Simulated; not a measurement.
# TiAl3: symmetry broken, then relaxed, part 2 of 2

The task, for TiAl3: disturb the structure and relax it again and break the symmetry and see whether a relaxation comes back.

DFT r2SCAN, scalar-relativistic, plane waves, PAW. The steps go on from the part before.

### 5 The reference: the undisturbed cell on the scan's mesh

Input file input.yaml:

```yaml
crystal:
  lattice:
    - [2.7847609986, 0.0, 0.0]
    - [0.0, 4.6745084989, 0.0]
    - [0.0, 0.0, 4.9022640733]
  atoms:
    - { symbol: Ti, position: [0.0, 0.5, 0.1637640511] }
    - { symbol: Al, position: [0.5, 0.5, 0.6639014191] }
    - { symbol: Al, position: [0.5, 0.0, 0.3336653549] }
    - { symbol: Al, position: [0.0, 0.0, 0.8386681749] }
basis:
  ecutwfc: 500
kpoints:
  mp_grid: { grid: [12, 8, 8] }
hamiltonian:
  xc: r2scan
scf:
  occupations: { method: gaussian, width: 0.15 }
output:
  forces: true
  stress: true
  eigenvalues: true
  write_density: true
  write_potential: true
  elf: true
  volumetric_format: npy
```

On the command line:

```console
$ dft run input.yaml --threads 2 --pin off --max-ram 5120MiB --backend cpu --events-out ev --progress --plain --runs-dir out
```

What it wrote:

```text
Warning: RAYON_NUM_THREADS=2 ignored (pool sized by the plan → 2); use --threads N
Engine: dft, aarch64-unknown-linux-gnu
Pseudopotentials: kind: paw
Pseudopotential: Ti, paw, valence charge 12, recommended cutoff 500 eV (meta_gga), Ti.paw
Pseudopotential: Al, paw, valence charge 3, recommended cutoff 500 eV (meta_gga), Al.paw
Functional definition: r2SCAN
  parameter k0 = 0.174
  parameter k1 = 0.065
  parameter a1 = 4.9479
  exchange = r2scan_x(k0 = k0, k1 = k1, a1 = a1)
  correlation = r2scan_c
Crystal: 4 atoms, lattice volume = 63.815 Å³
Basis set: ecut = 500 eV, 1619 PW (Γ), exchange–correlation on 96×144×144 points (64 copies of the dense FFT grid, shifted against one another)
Bands: 15, of which v1, the nominal top of the filled ones, is band 11 counted from 1 (10 counted from 0)
Symmetry: 4 space group operations
Space group: Pmm2 (ITA 25), of the structure as read, at distance tolerance 4.0e-5 Å
k-points: 175 of 768 (time reversal used)
Non-local potential: Ti, projectors of the file, l = 0: 3, l = 1: 2, l = 2: 3, l = 3: 1
Non-local potential: Al, projectors of the file, l = 0: 2, l = 1: 2, l = 2: 1
PAW form: soft (Blöchl's): semilocal exchange-correlation on the pseudo side does not see the compensation charge
PAW frozen core: Ti, regenerated for the run's functional (the file was generated under x = pbe(κ = 0.804, μ = 0.2195149727645171), c = pbe(β = 0.06672455060314922))
PAW frozen core: Al, regenerated for the run's functional (the file was generated under x = pbe(κ = 0.804, μ = 0.2195149727645171), c = pbe(β = 0.06672455060314922))
PAW one-centre angular grid: Ti, 590 points (default); XC on 160 Gauss nodes
PAW one-centre angular grid: Al, 302 points (default); XC on 160 Gauss nodes
Initial density: superposition of atomic densities (neutral atoms: chi_scale 0, normalization atom), corrected by the library's trained network
Initial wavefunctions: pseudopotential atomic-orbital guess
Functional: x = r2scan, c = r2scan; τ floored in thin density (d = 2e-4 eV/Å³)
SCF iter   1: F=—  HF=-4126.623313 eV  |F-HF|=—  |Δ(HF+E_count)|=         —  Δρ=1.08e-2  dr2=1.08e-1  dr2_τ=2.57e-2  ethr=1.77e-3  ⟨swp⟩=5.4  Hψ=15142  notcnv=0
preconditioner: auto → Kerker (q_TF=auto, 2.267 Å⁻¹)  [metal: Δε(μ)=0.013 eV  Ē_g=5.807 eV  σ=0.150 eV  W_gap=0.05  n_scr=10 (ndim 8)  ℏωp=16.8 eV  f_vac=0.000  D(μ)=2.54/eV (n_scr^D=20)]
SCF iter   2: F=—  HF=-4126.663608 eV  |F-HF|=—  |Δ(HF+E_count)|=   4.03e-2  Δρ=4.90e-3  dr2=2.47e-2  dr2_τ=2.68e-3  ethr=5.13e-4  ⟨swp⟩=2.5  Hψ=6431  notcnv=0  defer=5
SCF iter   3: F=—  HF=-4126.661815 eV  |F-HF|=—  |Δ(HF+E_count)|=   1.79e-3  Δρ=2.46e-3  dr2=4.74e-3  dr2_τ=8.47e-5  ethr=1.17e-4  ⟨swp⟩=2.0  Hψ=3525  notcnv=0  defer=5
SCF iter   4: F=—  HF=-4126.661300 eV  |F-HF|=—  |Δ(HF+E_count)|=   5.16e-4  Δρ=2.73e-4  dr2=5.19e-5  dr2_τ=4.86e-6  ethr=2.26e-5  ⟨swp⟩=2.5  Hψ=3818  notcnv=0  defer=5
SCF iter   5: F=—  HF=-4126.661298 eV  |F-HF|=—  |Δ(HF+E_count)|=   1.23e-6  Δρ=8.34e-5  dr2=5.09e-6  dr2_τ=3.03e-7  ethr=2.47e-7  ⟨swp⟩=2.2  Hψ=4280  notcnv=0  defer=5
SCF iter   6: F=—  HF=-4126.661297 eV  |F-HF|=—  |Δ(HF+E_count)|=   1.04e-6  Δρ=1.72e-5  dr2=2.51e-7  dr2_τ=1.23e-8  ethr=2.42e-8  ⟨swp⟩=2.5  Hψ=3679  notcnv=0  defer=5
SCF iter   7: F=-4126.661297 eV  HF=-4126.661297 eV  |F-HF|=1.43e-8  |Δ(HF+E_count)|=   3.27e-8  Δρ=4.04e-6  dr2=1.72e-8  dr2_τ=5.95e-10  ethr=4.76e-10  ⟨swp⟩=7.9  Hψ=14588  notcnv=0
SCF 1 converged in 7 iterations: F = -4126.661297 eV  dr2 = 1.72e-8
SCF converged after 7 iterations
Free energy (F): -4126.661297 eV
Harris-Foulkes:  -4126.661297 eV  (|F-HF|=1.43e-8)
Internal energy: -4126.633060 eV  (E = F + TS)
E sigma→0 (E₀):  -4126.647179 eV
Entropy (-TS):   -0.028237 eV (-7.059 meV/atom)
Fermi energy:    9.605985 eV
--- Per-component energies (eV) ---
  E_band       = -167.970836
  E_kinetic    = 344.308921
  E_local      = -1284.613235  (includes V_loc(G=0)·N_el)
  E_nonlocal   = 37.315190
  E_hartree    = 570.674054
  E_xc         = -204.202759
  E_vxc        = -227.732592  (∫ρ·V_xc dr)
  E_paw        = -2476.865268  (= ΣΔE_a)
  E_vpaw       = -191.388054  (= ΣTr[D̂ρ^β])
  E_aug_tail   = 0.000091  (compensation charges beyond the density's cutoff)
  E_vtau       = 12.796351  (kinetic-family band-sum trace: ∫τ·v_τ [+ j·A + Jᵃ·Aᵃ] dr)
  E_ewald      = -1112.816272
  E_core_change = -0.433781  (= ΣΔE_core)
  E_smearing   = -0.028237  (= −TS)
  E_closure    = 0.000000  (closes the sum)
  Σ components = -4126.661297   (vs F -4126.661297, Δ=0.00e0)
--- Forces (eV/Å), atoms counted from 1 ---
  atom   1  Ti     0.00000000     0.00000000    -0.01729841
  atom   2  Al     0.00000000     0.00000000     0.01366353
  atom   3  Al     0.00000000     0.00000000    -0.00497802
  atom   4  Al     0.00000000     0.00000000     0.00857751
  max |Σ_I F_I| component: 3.54e-5 eV/Å
--- Stress (GPa, compression-positive) ---
       -0.031631       0.000000       0.000000
        0.000000      -0.126443       0.000000
        0.000000       0.000000       0.231123
  P = ⅓ Tr σ = 0.0243 GPa (0.243 kbar)
--- Band table (eV; the first three rows and the last of 175) ---
  k-point 0: bands = ["-49.2305", "-24.5125", "-24.5094", "-24.0682", "-1.2932", "4.1220", "5.3689", "5.6509", "6.7286", "8.7020", "9.1157", "12.3560", "12.3878", "12.4100", "12.4199"]
  k-point 1: bands = ["-49.2305", "-24.5124", "-24.5098", "-24.0682", "-1.1929", "3.4766", "5.6159", "5.6700", "7.2835", "8.6342", "9.0452", "11.9206", "12.3176", "12.3413", "12.4216"]
  k-point 2: bands = ["-49.2305", "-24.5124", "-24.5107", "-24.0682", "-0.8993", "2.4293", "5.7186", "6.0133", "8.1846", "8.4720", "8.8381", "11.6345", "12.1833", "12.3067", "12.4259"]
  k-point 174: bands = ["-49.1599", "-24.6195", "-24.4482", "-24.4424", "5.4926", "5.7925", "6.0127", "6.1185", "6.5369", "6.7745", "8.7339", "9.4062", "10.7785", "11.9274", "12.2365"]
```

It took 23 s on 2 threads of Arm Neoverse V2, shared host; peak memory 0.62 GiB.

Density in a lattice plane of the grid's cell (edges 2.78 and 4.90 Å, at 0.500 of the third edge), which holds Ti and Al.

Values in e/Å³, 12 rows by 6 columns:
```
 0.23  0.21  0.22  0.23  0.22  0.21
 0.21  0.23  0.24  0.22  0.24  0.23
 0.23  0.24  0.15  0.09  0.15  0.24
 0.23  0.23  0.10  0.06  0.10  0.23
 0.21  0.22  0.14  0.09  0.14  0.22
 0.19  0.21  0.23  0.23  0.23  0.21
 0.21  0.21  0.23  0.25  0.23  0.21
 1.06  0.49  0.24  0.23  0.24  0.49
 6.85  3.15  0.42  0.24  0.42  3.15
10.12  6.04  0.69  0.25  0.69  6.04
 7.33  3.42  0.43  0.23  0.43  3.42
 1.08  0.50  0.22  0.21  0.22  0.50
```
Columns run along the first of these edges and rows up along the second, over one cell in 6 and 12 even steps from the bottom left corner. Atoms in the plane (fractional): Ti at (0.00, 0.16), Al at (0.50, 0.66).

ELF in the same plane.

Ten even steps from ' ' (0.02) to '@' (0.78):
```
........--++##%%##++--......
------++**%%@@@@@@%%**++----
****####%%%%%%%%%%%%%%####**
%%%%%%%%##++------++##%%%%%%
@@@@%%##==..      ..==##%%@@
@@@@%%**::    ..    ::**%%@@
@@@@%%**..  ......  ..**%%@@
%%%%%%**::          ::**%%%%
%%%%%%##++--......--++##%%%%
****######################**
--====**##%%@@@@@@%%##**====
......--++##@@@@@@##++--....
--::....::==**##**==::....::
####++::..::==++==::..::++##
**####**--::--==--::--**####
  ::**%%++::--==--::++%%**::
  ..**%%**::--==--::**%%**..
--++####==::--==--::==####++
%%%%**==::..--++--..::==**%%
++==::....::++**++::....::==
```
Columns run along the first of these edges and rows up along the second, over one cell in 14 and 20 even steps from the bottom left corner. Atoms in the plane (fractional): Ti at (0.00, 0.16), Al at (0.50, 0.66).

Both are smooth fields of the valence electrons: close to the nuclei they are not physical.

Outside the cores ELF peaks at 0.79 beside Al, off the lines to its neighbours, 1.2 Å from Al; 0.73 on the Al–Al line, 1.4 Å from Al.

Reference values: F = -4126.6613 eV; pressure 0.02 GPa; largest force 0.017 eV/Å; gap on the mesh none (metal).

### 6 The disturbance

All atoms moved at random, sigma 0.02 Å a component. Displacements in the unstrained cell, with the mean shift removed:

```
atom  ux (Å)  uy (Å)  uz (Å)
 Ti1  -0.008  -0.018  -0.005
 Al2   0.000  -0.016  -0.024
 Al3  -0.022   0.009   0.015
 Al4   0.029   0.025   0.014
```

### 7 Single point of the disturbed structure

Input file input.yaml:

```yaml
crystal:
  lattice:
    - [2.7847609986, 0.0, 0.0]
    - [0.0, 4.6745084989, 0.0]
    - [0.0, 0.0, 4.9022640733]
  atoms:
    - { symbol: Ti, position: [-0.0027863966, 0.4961387633, 0.1628271384] }
    - { symbol: Al, position: [0.5001533851, 0.4965035829, 0.6591032401] }
    - { symbol: Al, position: [0.4921745224, 0.0019057928, 0.3366274346] }
    - { symbol: Al, position: [0.0104584891, 0.005451861, 0.8414411869] }
basis:
  ecutwfc: 500
kpoints:
  mp_grid: { grid: [12, 8, 8] }
hamiltonian:
  xc: r2scan
scf:
  occupations: { method: gaussian, width: 0.15 }
output:
  forces: true
  stress: true
  eigenvalues: true
```

On the command line:

```console
$ dft run input.yaml --threads 2 --pin off --max-ram 5120MiB --backend cpu --events-out ev --progress --plain --runs-dir out
```

What it wrote, cut to the lines that bear on the results:

```text
Warning: RAYON_NUM_THREADS=2 ignored (pool sized by the plan → 2); use --threads N
[...]
[... 4 set-up lines as earlier in the session ...]
[...]
Crystal: 4 atoms, lattice volume = 63.815 Å³
Basis set: ecut = 500 eV, 1619 PW (Γ), exchange–correlation on 96×144×144 points (64 copies of the dense FFT grid, shifted against one another)
Bands: 15, of which v1, the nominal top of the filled ones, is band 11 counted from 1 (10 counted from 0)
[... 1 set-up line as earlier in the session ...]
Space group: P1 (ITA 1), of the structure as read, at distance tolerance 4.0e-5 Å
k-points: 388 of 768 (time reversal used)
[...]
SCF converged after 7 iterations
Free energy (F): -4126.648519 eV
[...]
E sigma→0 (E₀):  -4126.634288 eV
Entropy (-TS):   -0.028464 eV (-7.116 meV/atom)
Fermi energy:    9.604792 eV
[...]
--- Forces (eV/Å), atoms counted from 1 ---
  atom   1  Ti    -0.03070992     0.25287163    -0.07535267
  atom   2  Al    -0.00050094     0.20163518     0.18162257
  atom   3  Al     0.09575852    -0.20080081    -0.07470535
  atom   4  Al    -0.06456440    -0.25370272    -0.03157010
[...]
--- Stress (GPa, compression-positive) ---
       -0.295395       0.003924      -0.206424
        0.003924       0.061577       0.147252
       -0.206424       0.147252       0.520009
  P = ⅓ Tr σ = 0.0954 GPa (0.954 kbar)
--- Band table (eV; the first three rows and the last of 388) ---
  k-point 0: bands = ["-49.2303", "-24.5144", "-24.5070", "-24.0696", "-1.2940", "4.1211", "5.3701", "5.6576", "6.7163", "8.6879", "9.1102", "12.3535", "12.3881", "12.4212", "12.4424"]
[...]
```

Wall time 37 s (2 threads of Arm Neoverse V2, shared host); peak memory 0.85 GiB.

### 8 Relaxing from there

Changes to input.yaml since step 7:

```diff
@@ -22 +22,5 @@
   eigenvalues: true
+relax:
+  adjacent_minimum: "off"
+  f_tol: 0.01
+  max_steps: 80
```

On the command line:

```console
$ dft run input.yaml --threads 2 --pin off --max-ram 5120MiB --backend cpu --events-out ev --progress --plain --runs-dir out
```

What it wrote, cut to the lines that bear on the results:

```text
Warning: output.stress: scf.convergence.dr2_threshold = 1e-7 eV (the SCF's general default) is looser than the 4e-10 eV advised for a printed stress (1e-10 eV for each atom of the cell: 4). What an SCF threshold leaves in a stress goes as its square root, and in the free energy as the [...]
Warning: RAYON_NUM_THREADS=2 ignored (pool sized by the plan → 2); use --threads N
[...]
[... 4 set-up lines as earlier in the session ...]
[...]
Crystal: 4 atoms, lattice volume = 63.815 Å³
Basis set: ecut = 500 eV, 1619 PW (Γ), exchange–correlation on 96×144×144 points (64 copies of the dense FFT grid, shifted against one another)
Bands: 15, of which v1, the nominal top of the filled ones, is band 11 counted from 1 (10 counted from 0)
[... 2 set-up lines as earlier in the session ...]
[...]
  atom   1  Ti     0.00148129    -0.00015602    -0.00527268
  atom   2  Al     0.00094650    -0.00140842     0.00105895
  atom   3  Al     0.00123225    -0.00028933    -0.00217161
  atom   4  Al    -0.00369257     0.00182548     0.00638101
[...]
--- Stress (GPa, compression-positive) ---
       -0.024002      -0.000019      -0.018876
       -0.000018      -0.126170      -0.000197
       -0.018876      -0.000197       0.229937
  P = ⅓ Tr σ = 0.0266 GPa (0.266 kbar)
--- Band table (eV; the first three rows and the last of 388) ---
  k-point 0: bands = ["-49.2302", "-24.5122", "-24.5092", "-24.0679", "-1.2931", "4.1214", "5.3689", "5.6509", "6.7295", "8.7019", "9.1158", "12.3561", "12.3880", "12.4107", "12.4202"]
[...]
--- Relaxed structure (4 steps of the walk, 4 accepted, 0 SCFs on fresh bases) ---
  F+E_penalty+E_count = -4126.66130998 eV   max|allowed force component| = 6.454e-3 eV/Å
  atoms:
    - { symbol: Ti, position: [-0.00034835071133606886, 0.49999774653097123, 0.16360913730340138] }
    - { symbol: Al, position: [0.49983069393754104, 0.5000318068880808, 0.664120077672194] }
    - { symbol: Al, position: [0.49984165514158135, 1.8825620102142856e-5, 0.33359745436351346] }
    - { symbol: Al, position: [0.0006760016322137827, -4.837903915414909e-5, 0.8386723306608911] }
```

Wall time 2.7 min (2 threads of Arm Neoverse V2, shared host); peak memory 0.9 GiB.

The steps of the relaxation:

```
step  E - E(step 1) (eV/cell)  largest force component (eV/Å)
   1                   0.0000                          0.2537
   2                  -0.0093                          0.1750
   3                  -0.0128                          0.0063
   4                  -0.0128                          0.0065
```

Step 1 is the start.

### 9 Results

This closing draws on all 2 parts.

| quantity | value |
| --- | --- |
| cost of the disturbance (symmetry broken, then relaxed, step 6) | 3.2 meV/atom |
| end of the relaxation, from the reference (symmetry broken, then relaxed, step 6) | -0.0 meV/atom |
| final space group (symmetry broken, then relaxed, step 6) | Pmm2 (tolerance 0.05 Å; reference Pmm2) |

Symmetry broken, then relaxed, step 6: it comes back to the reference (within 1.5 meV/atom), so the structure resists this disturbance.
